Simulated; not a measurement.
# TiMoC2 under changes of volume

One of the cells (10.279 Å³/atom); the others are scaled copies at fixed shape and fractional positions:

```xyz
4
Lattice="1.5321 0.8846 5.0567 -1.5321 0.8846 5.0567 0.0000 -1.7691 5.0567" Properties=species:S:1:pos:R:3 pbc="T T T"
Mo    0.0000    0.0000    7.5851
Ti    0.0000    0.0000    0.0000
C     0.0000    0.0000    3.8148
C     0.0000    0.0000   11.3553
```

The cell comes from a database or a generator and needn't be the stable form of this composition.

* Program: an electronic-structure code
* Functional: PBEsol
* Potentials or basis: all-electron LAPW, scalar-relativistic
* Basis error allowed: 0.001 eV/atom
* k mesh: 10 × 10 × 10
* Occupations: fermi-dirac, width 0.05 eV
* Spin: no spin polarisation

| volume (Å³/atom) | energy over the lowest point (meV/atom) | pressure (GPa) | largest force (eV/Å) |
| --- | --- | --- | --- |
| 9.663 | ? | ? | ? |
| 9.868 | 0.00 | 2.8 | 0.041 |
| 10.074 | 0.77 | -3.8 | 0.104 |
| 10.279 | 9.52 | -9.7 | 0.161 |
| 10.485 | 25.43 | -15.0 | 0.212 |
| 10.691 | 47.78 | -19.7 | 0.259 |
| 10.896 | 75.90 | -24.0 | 0.301 |

Task: What does the run at 9.663 Å³/atom give?

Result: Energy over the lowest point 8.12 meV/atom; pressure 10.1 GPa; largest force 0.027 eV/Å.

Worked out: A Birch-Murnaghan fit of order 3 (a polynomial in V^(-2/3)) to the other rows has its minimum at 9.95 Å³/atom with B0 = V·E''(V) = 318 GPa and B' = 4.0 at fixed shape and positions, which overstates the stiffness. It gives 7.97 meV/atom at 9.663 Å³/atom, against the run's 8.12, and -dE/dV = 9.9 GPa, against 10.1.

Energies are extrapolated to zero smearing.

Cost: 7 timed runs behind this (PBEsol single point; inputs of 4 atoms) took 12 to 13 s of wall time each (median 12 s), on 2 threads of AMD EPYC 9R45 (Zen 5). Launch command: `dft run input.yaml --threads 2 --pin off --max-ram 8192MiB --backend cpu --events-out ev --progress --plain --runs-dir out`. The hosts were shared with other jobs. The program was a development build.
